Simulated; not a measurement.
# Al3Ni2 (001): what the settings of a slab run do

How much do vacuum, thickness, mesh, cutoff and the like matter for a slab of Al3Ni2 (001)? Settings are changed run by run, sound or not.

Computed with an electronic-structure code (DFT PBEsol, scalar-relativistic, plane waves, PAW, unless a step's input says otherwise).

2 further runs of the same task are left out: 1 that didn't finish, 1 set aside as unsound or not needed. Runs told in other sessions of the task aren't counted.

## 1. Starting point

The structure is trigonal, space group P-3m1 (No. 164). The conventional cell has a = 4.003 Å, b = 4.003 Å, c = 28.142 Å, α = 90.00°, β = 90.00°, γ = 120.00°. Al (site symmetry 3m) has 4 Ni at 2.42 to 2.52 Å in its first shell of neighbours. Ni (site symmetry 3m) is surrounded by 7 Al at 2.42 to 2.52 Å and 3 Ni at 2.71 Å. Al (site symmetry 3m) is surrounded by 6 Ni at 2.42 Å. Ni (site symmetry 3m) has 8 Al at 2.42 to 2.52 Å and 3 Ni at 2.71 Å in its first shell of neighbours. Al (site symmetry 3m) is surrounded by 5 Ni at 2.42 to 2.52 Å and 3 Al at 2.72 Å. Al (site symmetry -3m) has 6 Ni at 2.42 Å in its first shell of neighbours.

As a file:

```
Al Ni
1.0
     4.00314    0.00000    0.00000
    -2.00157    3.46682    0.00000
     0.00000    0.00000   28.14210
Al Ni
9 6
Direct
  0.33333 0.66667 0.26650
  0.00000 0.00000 0.32732
  0.66667 0.33333 0.38814
  0.33333 0.66667 0.43918
  0.00000 0.00000 0.50000
  0.66667 0.33333 0.56082
  0.33333 0.66667 0.61186
  0.00000 0.00000 0.67268
  0.66667 0.33333 0.73350
  0.66667 0.33333 0.30219
  0.33333 0.66667 0.35246
  0.66667 0.33333 0.47486
  0.33333 0.66667 0.52514
  0.66667 0.33333 0.64754
  0.33333 0.66667 0.69781
```

It is a (001) slab, 13.1 Å thick as cut, with 15 Å of vacuum; its outer planes are Al (top) and Al (bottom), with the atoms at the bulk's places. The base run, made before with the input below, converged in 10 cycles: energy -39556.7830 eV, largest force 0.414 eV/Å, work function 4.31 eV.

Input file input.yaml:

```yaml
crystal:
  lattice:
    - [4.0031396356, 0.0, 0.0]
    - [-2.0015698178, 3.4668206193, 0.0]
    - [0.0, 0.0, 28.1421022229]
  atoms:
    - { symbol: Al, position: [0.3333333333, 0.6666666667, 0.2665046108] }
    - { symbol: Ni, position: [0.6666666667, 0.3333333333, 0.3021874401] }
    - { symbol: Al, position: [0.0, 0.0, 0.3273240368] }
    - { symbol: Ni, position: [0.3333333333, 0.6666666667, 0.3524606335] }
    - { symbol: Al, position: [0.6666666667, 0.3333333333, 0.3881434629] }
    - { symbol: Al, position: [0.3333333333, 0.6666666667, 0.439180574] }
    - { symbol: Ni, position: [0.6666666667, 0.3333333333, 0.4748634033] }
    - { symbol: Al, position: [0.0, 0.0, 0.5] }
    - { symbol: Ni, position: [0.3333333333, 0.6666666667, 0.5251365967] }
    - { symbol: Al, position: [0.6666666667, 0.3333333333, 0.560819426] }
    - { symbol: Al, position: [0.3333333333, 0.6666666667, 0.6118565371] }
    - { symbol: Ni, position: [0.6666666667, 0.3333333333, 0.6475393665] }
    - { symbol: Al, position: [0.0, 0.0, 0.6726759632] }
    - { symbol: Ni, position: [0.3333333333, 0.6666666667, 0.6978125599] }
    - { symbol: Al, position: [0.6666666667, 0.3333333333, 0.7334953892] }
basis:
  ecutwfc: 420
kpoints:
  mp_grid: { grid: [9, 9, 1] }
hamiltonian:
  xc: pbesol
scf:
  occupations: { method: gaussian, width: 0.1 }
output:
  forces: true
  stress: true
  eigenvalues: true
  write_density: true
  write_potential: true
  elf: true
  volumetric_format: npy
efield:
  axis: 3
  dipole_correction: true
  ramp_width: 0.04
```

## 2. Try: field of -0.3 V/Å along c

A dipole layer in the vacuum cancels the field that periodic copies would set up if the slab's two faces differ.

input.yaml, as its differences from that of step 1:

```diff
@@ -29,2 +29,3 @@
   occupations: { method: gaussian, width: 0.1 }
+  max_iter: 71
 output:
@@ -33,6 +34,2 @@
   eigenvalues: true
-  write_density: true
-  write_potential: true
-  elf: true
-  volumetric_format: npy
 efield:
@@ -41 +38,2 @@
   ramp_width: 0.04
+  amplitude: -0.3
```

Started as:

```sh
$ dft run input.yaml --threads 2 --pin off --max-ram 5120MiB --backend cpu --events-out ev --progress --plain --runs-dir out
```

The program printed, shortened:

```text
Warning: RAYON_NUM_THREADS=2 ignored (pool sized by the plan → 2); use --threads N
[...]
Pseudopotentials: kind: paw
Pseudopotential: Al, paw, valence charge 3, recommended cutoff 420 eV (normal), Al.paw
Pseudopotential: Ni, paw, valence charge 18, recommended cutoff 420 eV (normal), Ni.paw
Functional definition: PBEsol
[...]
Crystal: 15 atoms, lattice volume = 390.561 Å³
Basis set: ecut = 420 eV, 7655 PW (Γ), exchange–correlation on 54×54×384 points (8 copies of the dense FFT grid, shifted against one another)
Bands: 83, of which v1, the nominal top of the filled ones, is band 68 counted from 1 (67 counted from 0)
Symmetry: 6 space group operations
k-points: 12 of 81 (time reversal used)
[...]
SCF iter   1: F=—  HF=-39566.802638 eV  |F-HF|=—  |Δ(HF+E_count)|=         —  Δρ=9.55e-2  dr2=7.25e1  ethr=3.10e-3  p=-0.364 e·Å  D=-1.69e-1 V/Å  ΔV_dip=4.75 eV  dr2_dipole=2.73e-3  V_vac-E_F(+/−)=6.99/10.21 eV  ⟨swp⟩=10.3  Hψ=5197  notcnv=0  defer=11
[...]
SCF iter  15: F=-39556.854881 eV  HF=-39556.854881 eV  |F-HF|=4.69e-8  |Δ(HF+E_count)|=   1.91e-7  Δρ=4.75e-6  dr2=6.25e-8  ethr=7.41e-11  p=-0.371 e·Å  D=-1.72e-1 V/Å  ΔV_dip=4.83 eV  dr2_dipole=4.71e-10  V_vac-E_F(+/−)=2.69/5.82 eV  ⟨swp⟩=19.4  Hψ=6407  notcnv=0
[...]
SCF converged after 15 iterations
Free energy (F): -39556.854881 eV
[...]
E sigma→0 (E₀):  -39556.838649 eV
Entropy (-TS):   -0.032464 eV (-2.164 meV/atom)
Fermi energy:    3.790420 eV
Dipole field:    D = -0.171766 V/Å  (p = -0.370736 e·Å, saw-weighted, corrected)
Work function:   not extracted (applied field tilts the vacuum); planar V_es + V_field profile in the machine report
Levels:          The Fermi level and band energies are counted from a zero that moves with the ramp; work functions are not
[...]
--- Forces (eV/Å), atoms counted from 1 ---
  atom   1  Al     0.00000000     0.00000000     0.38403868
  atom   2  Ni    -0.00000000     0.00000000    -0.37258141
  atom   3  Al    -0.00000000    -0.00000000    -0.18818738
  atom   4  Ni     0.00000000     0.00000000     0.33549314
  atom   5  Al     0.00000000     0.00000000    -0.19547980
  atom   6  Al    -0.00000000    -0.00000000    -0.07397297
  atom   7  Ni    -0.00000000    -0.00000000     0.08051150
  atom   8  Al     0.00000000     0.00000000     0.00007810
[...]
--- Stress (GPa, compression-positive) ---
       -1.747311      -0.000000      -0.000000
       -0.000000      -1.747311       0.000000
       -0.000000       0.000000      -0.226633
  P = ⅓ Tr σ = -1.2404 GPa (-12.404 kbar)
--- Band table (eV; the first three rows and the last of 12) ---
[...]
```

It took 72 s on 2 threads of AMD EPYC (Zen 3), shared host; peak memory 0.85 GiB.

## 3. Setting: mixing β = 0.9

input.yaml, as its differences from that of step 2:

```diff
@@ -29,3 +29,4 @@
   occupations: { method: gaussian, width: 0.1 }
-  max_iter: 71
+  mixing: { beta: 0.9 }
+  max_iter: 52
 output:
@@ -38,2 +39 @@
   ramp_width: 0.04
-  amplitude: -0.3
```

Started as:

```sh
$ dft run input.yaml --threads 2 --pin off --max-ram 5120MiB --backend cpu --events-out ev --progress --plain --runs-dir out
```

The program printed, shortened:

```text
Warning: RAYON_NUM_THREADS=2 ignored (pool sized by the plan → 2); use --threads N
[...]
[... 4 set-up lines as earlier in the session ...]
[...]
Crystal: 15 atoms, lattice volume = 390.561 Å³
Basis set: ecut = 420 eV, 7655 PW (Γ), exchange–correlation on 54×54×384 points (8 copies of the dense FFT grid, shifted against one another)
Bands: 83, of which v1, the nominal top of the filled ones, is band 68 counted from 1 (67 counted from 0)
[... 1 set-up line as earlier in the session ...]
k-points: 12 of 81 (time reversal used)
[...]
Fermi energy:    3.795985 eV
Dipole field:    D = 0.000003 V/Å  (p = 0.000006 e·Å, saw-weighted, corrected)
Work function:   Φ+ = 4.3137 eV   Φ− = 4.3138 eV
Levels:          The Fermi level and band energies are counted from a zero that moves with the ramp; work functions are not
[...]
--- Forces (eV/Å), atoms counted from 1 ---
  atom   1  Al     0.00000000     0.00000000     0.41440022
  atom   2  Ni    -0.00000000     0.00000000    -0.39679040
  atom   3  Al    -0.00000000    -0.00000000    -0.17889138
  atom   4  Ni     0.00000000     0.00000000     0.31794561
  atom   5  Al     0.00000000     0.00000000    -0.18755496
  atom   6  Al    -0.00000000    -0.00000000    -0.07866861
  atom   7  Ni    -0.00000000    -0.00000000     0.08291481
  atom   8  Al    -0.00000000    -0.00000000    -0.00000037
[...]
--- Stress (GPa, compression-positive) ---
       -1.769409      -0.000000      -0.000000
       -0.000000      -1.769409       0.000000
       -0.000000       0.000000      -0.244513
  P = ⅓ Tr σ = -1.2611 GPa (-12.611 kbar)
--- Band table (eV; the first three rows and the last of 12) ---
[...]
```

Run time: 49 s. Hardware: 2 threads of AMD EPYC (Zen 3), shared host; peak memory 0.84 GiB.

Read from this run: work function 4.31 eV.

## 4. Setting: k mesh 2×2×1

input.yaml, as its differences from that of step 3:

```diff
@@ -24,3 +24,3 @@
 kpoints:
-  mp_grid: { grid: [9, 9, 1] }
+  mp_grid: { grid: [2, 2, 1] }
 hamiltonian:
@@ -29,4 +29,2 @@
   occupations: { method: gaussian, width: 0.1 }
-  mixing: { beta: 0.9 }
-  max_iter: 52
 output:
```

Started as:

```sh
$ dft run input.yaml --threads 2 --pin off --max-ram 5120MiB --backend cpu --events-out ev --progress --plain --runs-dir out
```

The program printed, shortened:

```text
[...]
SCF converged after 15 iterations
Free energy (F): -39557.646147 eV
[...]
E sigma→0 (E₀):  -39557.626835 eV
Entropy (-TS):   -0.038623 eV (-2.575 meV/atom)
Fermi energy:    4.445918 eV
Dipole field:    D = 0.000011 V/Å  (p = 0.000025 e·Å, saw-weighted, corrected)
Work function:   Φ+ = 3.7728 eV   Φ− = 3.7731 eV
Levels:          The Fermi level and band energies are counted from a zero that moves with the ramp; work functions are not
[...]
--- Forces (eV/Å), atoms counted from 1 ---
  atom   1  Al     0.00000000     0.00000000     0.21977258
  atom   2  Ni     0.00000000     0.00000000    -0.37326259
  atom   3  Al    -0.00000000    -0.00000000    -0.37569945
  atom   4  Ni     0.00000000     0.00000000     0.94947640
  atom   5  Al    -0.00000000     0.00000000    -0.74213966
  atom   6  Al    -0.00000000    -0.00000000    -0.02757620
  atom   7  Ni    -0.00000000    -0.00000000    -0.01707331
  atom   8  Al     0.00000000    -0.00000000     0.00000058
[...]
--- Stress (GPa, compression-positive) ---
       -3.496187      -0.000000      -0.000000
        0.000000      -3.496187       0.000000
       -0.000000       0.000000       0.750117
  P = ⅓ Tr σ = -2.0808 GPa (-20.808 kbar)
--- Band table (eV) ---
[...]
```

It took 8.8 s on 2 threads of AMD EPYC (Zen 3), shared host; peak memory 0.68 GiB.

From the log: work function 3.77 eV.

## 5. Try: occupations fermi-dirac 0.3 eV

input.yaml, as its differences from that of step 4:

```diff
@@ -24,3 +24,3 @@
 kpoints:
-  mp_grid: { grid: [2, 2, 1] }
+  mp_grid: { grid: [9, 9, 1] }
 hamiltonian:
@@ -28,3 +28,3 @@
 scf:
-  occupations: { method: gaussian, width: 0.1 }
+  occupations: { method: fermi_dirac, width: 0.3 }
 output:
```

Started as:

```sh
$ dft run input.yaml --threads 2 --pin off --max-ram 5120MiB --backend cpu --events-out ev --progress --plain --runs-dir out
```

The program printed, shortened:

```text
Warning: RAYON_NUM_THREADS=2 ignored (pool sized by the plan → 2); use --threads N
band count auto-derived: 91 (N_el = 135.0; filled up to band 68; 83 by the electrons, moments and atoms)
[...]
[... 4 set-up lines as earlier in the session ...]
[...]
Crystal: 15 atoms, lattice volume = 390.561 Å³
Basis set: ecut = 420 eV, 7655 PW (Γ), exchange–correlation on 54×54×384 points (8 copies of the dense FFT grid, shifted against one another)
Bands: 91, of which v1, the nominal top of the filled ones, is band 68 counted from 1 (67 counted from 0)
[... 1 set-up line as earlier in the session ...]
k-points: 12 of 81 (time reversal used)
[...]
Fermi energy:    3.892605 eV
Dipole field:    D = -0.000000 V/Å  (p = -0.000000 e·Å, saw-weighted, corrected)
Work function:   Φ+ = 4.2384 eV   Φ− = 4.2384 eV
Levels:          The Fermi level and band energies are counted from a zero that moves with the ramp; work functions are not
[...]
--- Forces (eV/Å), atoms counted from 1 ---
  atom   1  Al     0.00000000     0.00000000     0.35264940
  atom   2  Ni    -0.00000000     0.00000000    -0.30626044
  atom   3  Al    -0.00000000    -0.00000000    -0.17984560
  atom   4  Ni     0.00000000     0.00000000     0.24189906
  atom   5  Al     0.00000000     0.00000000    -0.11748495
  atom   6  Al    -0.00000000    -0.00000000    -0.02483836
  atom   7  Ni    -0.00000000    -0.00000000    -0.00428280
  atom   8  Al     0.00000000     0.00000000     0.00000006
[...]
--- Stress (GPa, compression-positive) ---
       -1.118072      -0.000000      -0.000000
        0.000000      -1.118072       0.000000
       -0.000000       0.000000      -0.268195
  P = ⅓ Tr σ = -0.8348 GPa (-8.348 kbar)
--- Band table (eV; the first three rows and the last of 12) ---
[...]
```

Run time: 56 s. Hardware: 2 threads of AMD EPYC (Zen 3), shared host; peak memory 0.89 GiB.

From the log: work function 4.24 eV.

## 6. Setting: field of 1.5 V/Å along c

input.yaml, as its differences from that of step 5:

```diff
@@ -28,3 +28,4 @@
 scf:
-  occupations: { method: fermi_dirac, width: 0.3 }
+  occupations: { method: gaussian, width: 0.1 }
+  max_iter: 54
 output:
@@ -37 +38,2 @@
   ramp_width: 0.04
+  amplitude: 1.5
```

Started as:

```sh
$ dft run input.yaml --threads 2 --pin off --max-ram 5120MiB --backend cpu --events-out ev --progress --plain --runs-dir out
```

The program printed, shortened:

```text
[...]
SCF converged after 18 iterations
Free energy (F): -39558.195207 eV
[...]
E sigma→0 (E₀):  -39558.180024 eV
Entropy (-TS):   -0.030366 eV (-2.024 meV/atom)
Fermi energy:    3.639956 eV
Dipole field:    D = 0.867944 V/Å  (p = 1.873349 e·Å, saw-weighted, corrected)
Work function:   not extracted (applied field tilts the vacuum); planar V_es + V_field profile in the machine report
Levels:          The Fermi level and band energies are counted from a zero that moves with the ramp; work functions are not
Vacuum region:   at the solve's end the planar-averaged density reaches 2.29e-4 e/Å³ inside the ramp window [0.9445, 0.1134] (bound 1e-5 e/Å³)
[...]
--- Forces (eV/Å), atoms counted from 1 ---
  atom   1  Al     0.00000000     0.00000000     0.43707934
  atom   2  Ni    -0.00000000     0.00000000    -0.46035543
  atom   3  Al    -0.00000000     0.00000000    -0.13855896
  atom   4  Ni     0.00000000     0.00000000     0.21175910
  atom   5  Al     0.00000000     0.00000000    -0.14912734
  atom   6  Al    -0.00000000    -0.00000000    -0.08876479
  atom   7  Ni    -0.00000000    -0.00000000     0.08047947
  atom   8  Al    -0.00000000    -0.00000000    -0.00059815
[...]
--- Stress (GPa, compression-positive) ---
       -1.209357      -0.000000      -0.000000
        0.000000      -1.209357       0.000000
       -0.000000       0.000000       0.217249
  P = ⅓ Tr σ = -0.7338 GPa (-7.338 kbar)
--- Band table (eV; the first three rows and the last of 12) ---
[...]
```

Run time: 93 s. Hardware: 2 threads of AMD EPYC (Zen 3), shared host; peak memory 0.85 GiB.

## 7. Changed: vacuum of 22 Å

Input file input.yaml:

```yaml
crystal:
  lattice:
    - [4.0031396356, 0.0, 0.0]
    - [-2.0015698178, 3.4668206193, 0.0]
    - [0.0, 0.0, 35.1421022229]
  atoms:
    - { symbol: Al, position: [0.3333333333, 0.6666666667, 0.3130148541] }
    - { symbol: Ni, position: [0.6666666667, 0.3333333333, 0.3415899753] }
    - { symbol: Al, position: [0.0, 0.0, 0.3617195814] }
    - { symbol: Ni, position: [0.3333333333, 0.6666666667, 0.3818491874] }
    - { symbol: Al, position: [0.6666666667, 0.3333333333, 0.4104243087] }
    - { symbol: Al, position: [0.3333333333, 0.6666666667, 0.4512952727] }
    - { symbol: Ni, position: [0.6666666667, 0.3333333333, 0.4798703939] }
    - { symbol: Al, position: [0.0, 0.0, 0.5] }
    - { symbol: Ni, position: [0.3333333333, 0.6666666667, 0.5201296061] }
    - { symbol: Al, position: [0.6666666667, 0.3333333333, 0.5487047273] }
    - { symbol: Al, position: [0.3333333333, 0.6666666667, 0.5895756913] }
    - { symbol: Ni, position: [0.6666666667, 0.3333333333, 0.6181508126] }
    - { symbol: Al, position: [0.0, 0.0, 0.6382804186] }
    - { symbol: Ni, position: [0.3333333333, 0.6666666667, 0.6584100247] }
    - { symbol: Al, position: [0.6666666667, 0.3333333333, 0.6869851459] }
basis:
  ecutwfc: 420
kpoints:
  mp_grid: { grid: [9, 9, 1] }
hamiltonian:
  xc: pbesol
scf:
  occupations: { method: gaussian, width: 0.1 }
output:
  forces: true
  stress: true
  eigenvalues: true
  write_density: true
  write_potential: true
  elf: true
  volumetric_format: npy
efield:
  axis: 3
  dipole_correction: true
  ramp_width: 0.04
```

Started as:

```sh
$ dft run input.yaml --threads 2 --pin off --max-ram 5120MiB --backend cpu --events-out ev --progress --plain --runs-dir out
```

The program printed, shortened:

```text
[...]
WARN: The input density's exchange-correlation potential varies sharply where the density is thin. Do not read a vacuum level from v_tot or v_xc, or from such a field of the output density. On a cell that repeats whose density bears no net charge and no dipole along the vacuum's axis use [...]
SCF converged after 11 iterations
an eigenvalue changed by more than its tolerance at an iteration that met the thresholds in force, so the SCF went on 1 time: the last check found none over its tolerance
Free energy (F): -39556.799261 eV
[...]
E sigma→0 (E₀):  -39556.782977 eV
Entropy (-TS):   -0.032568 eV (-2.171 meV/atom)
Fermi energy:    2.180543 eV
Dipole field:    D = -0.000001 V/Å  (p = -0.000003 e·Å, saw-weighted, corrected)
Work function:   Φ+ = 4.3138 eV   Φ− = 4.3138 eV
Levels:          The Fermi level and band energies are counted from a zero that moves with the ramp; work functions are not
[...]
--- Forces (eV/Å), atoms counted from 1 ---
  atom   1  Al     0.00000000     0.00000000     0.41440582
  atom   2  Ni    -0.00000000     0.00000000    -0.39674956
  atom   3  Al    -0.00000000     0.00000000    -0.17889746
  atom   4  Ni     0.00000000     0.00000000     0.31794763
  atom   5  Al     0.00000000     0.00000000    -0.18758726
  atom   6  Al    -0.00000000    -0.00000000    -0.07867931
  atom   7  Ni    -0.00000000    -0.00000000     0.08291149
  atom   8  Al    -0.00000000    -0.00000000    -0.00000061
[...]
--- Stress (GPa, compression-positive) ---
       -1.417103      -0.000000      -0.000000
        0.000000      -1.417103       0.000000
       -0.000000       0.000000      -0.195924
  P = ⅓ Tr σ = -1.0100 GPa (-10.100 kbar)
--- Band table (eV; the first three rows and the last of 12) ---
[...]
```

Wall time 1.7 min (2 threads of AMD EPYC (Zen 3), shared host); peak memory 1 GiB.

From the log: work function 4.31 eV.

## 8. Setting: occupations gaussian 1.5 eV

Input file input.yaml:

```yaml
crystal:
  lattice:
    - [4.0031396356, 0.0, 0.0]
    - [-2.0015698178, 3.4668206193, 0.0]
    - [0.0, 0.0, 28.1421022229]
  atoms:
    - { symbol: Al, position: [0.3333333333, 0.6666666667, 0.2665046108] }
    - { symbol: Ni, position: [0.6666666667, 0.3333333333, 0.3021874401] }
    - { symbol: Al, position: [0.0, 0.0, 0.3273240368] }
    - { symbol: Ni, position: [0.3333333333, 0.6666666667, 0.3524606335] }
    - { symbol: Al, position: [0.6666666667, 0.3333333333, 0.3881434629] }
    - { symbol: Al, position: [0.3333333333, 0.6666666667, 0.439180574] }
    - { symbol: Ni, position: [0.6666666667, 0.3333333333, 0.4748634033] }
    - { symbol: Al, position: [0.0, 0.0, 0.5] }
    - { symbol: Ni, position: [0.3333333333, 0.6666666667, 0.5251365967] }
    - { symbol: Al, position: [0.6666666667, 0.3333333333, 0.560819426] }
    - { symbol: Al, position: [0.3333333333, 0.6666666667, 0.6118565371] }
    - { symbol: Ni, position: [0.6666666667, 0.3333333333, 0.6475393665] }
    - { symbol: Al, position: [0.0, 0.0, 0.6726759632] }
    - { symbol: Ni, position: [0.3333333333, 0.6666666667, 0.6978125599] }
    - { symbol: Al, position: [0.6666666667, 0.3333333333, 0.7334953892] }
basis:
  ecutwfc: 420
kpoints:
  mp_grid: { grid: [9, 9, 1] }
hamiltonian:
  xc: pbesol
scf:
  occupations: { method: gaussian, width: 1.5 }
output:
  forces: true
  stress: true
  eigenvalues: true
efield:
  axis: 3
  dipole_correction: true
  ramp_width: 0.04
```

Started as:

```sh
$ dft run input.yaml --threads 2 --pin off --max-ram 5120MiB --backend cpu --events-out ev --progress --plain --runs-dir out
```

The program printed, shortened:

```text
Warning: RAYON_NUM_THREADS=2 ignored (pool sized by the plan → 2); use --threads N
band count auto-derived: 104 (N_el = 135.0; filled up to band 68; 83 by the electrons, moments and atoms)
[...]
[... 4 set-up lines as earlier in the session ...]
[...]
Crystal: 15 atoms, lattice volume = 390.561 Å³
Basis set: ecut = 420 eV, 7655 PW (Γ), exchange–correlation on 54×54×384 points (8 copies of the dense FFT grid, shifted against one another)
Bands: 104, of which v1, the nominal top of the filled ones, is band 68 counted from 1 (67 counted from 0)
[... 1 set-up line as earlier in the session ...]
k-points: 12 of 81 (time reversal used)
[...]
Fermi energy:    3.891319 eV
Dipole field:    D = 0.000002 V/Å  (p = 0.000005 e·Å, saw-weighted, corrected)
Work function:   Φ+ = 4.4292 eV   Φ− = 4.4293 eV
Levels:          The Fermi level and band energies are counted from a zero that moves with the ramp; work functions are not
[...]
--- Forces (eV/Å), atoms counted from 1 ---
  atom   1  Al     0.00000000     0.00000000    -0.05088995
  atom   2  Ni    -0.00000000     0.00000000    -0.15229921
  atom   3  Al    -0.00000000     0.00000000    -0.19766398
  atom   4  Ni     0.00000000     0.00000000     0.27662144
  atom   5  Al     0.00000000     0.00000000    -0.02114878
  atom   6  Al    -0.00000000    -0.00000000    -0.06550554
  atom   7  Ni    -0.00000000    -0.00000000    -0.06594984
  atom   8  Al    -0.00000000    -0.00000000    -0.00000010
[...]
--- Stress (GPa, compression-positive) ---
        0.476651      -0.000000      -0.000000
        0.000000       0.476651       0.000000
       -0.000000       0.000000       1.001082
  P = ⅓ Tr σ = 0.6515 GPa (6.515 kbar)
--- Band table (eV; the first three rows and the last of 12) ---
[...]
```

It took 72 s on 2 threads of AMD EPYC (Zen 3), shared host; peak memory 0.98 GiB.

This gives work function 4.43 eV.

(Part 1 of 2 ends here.)
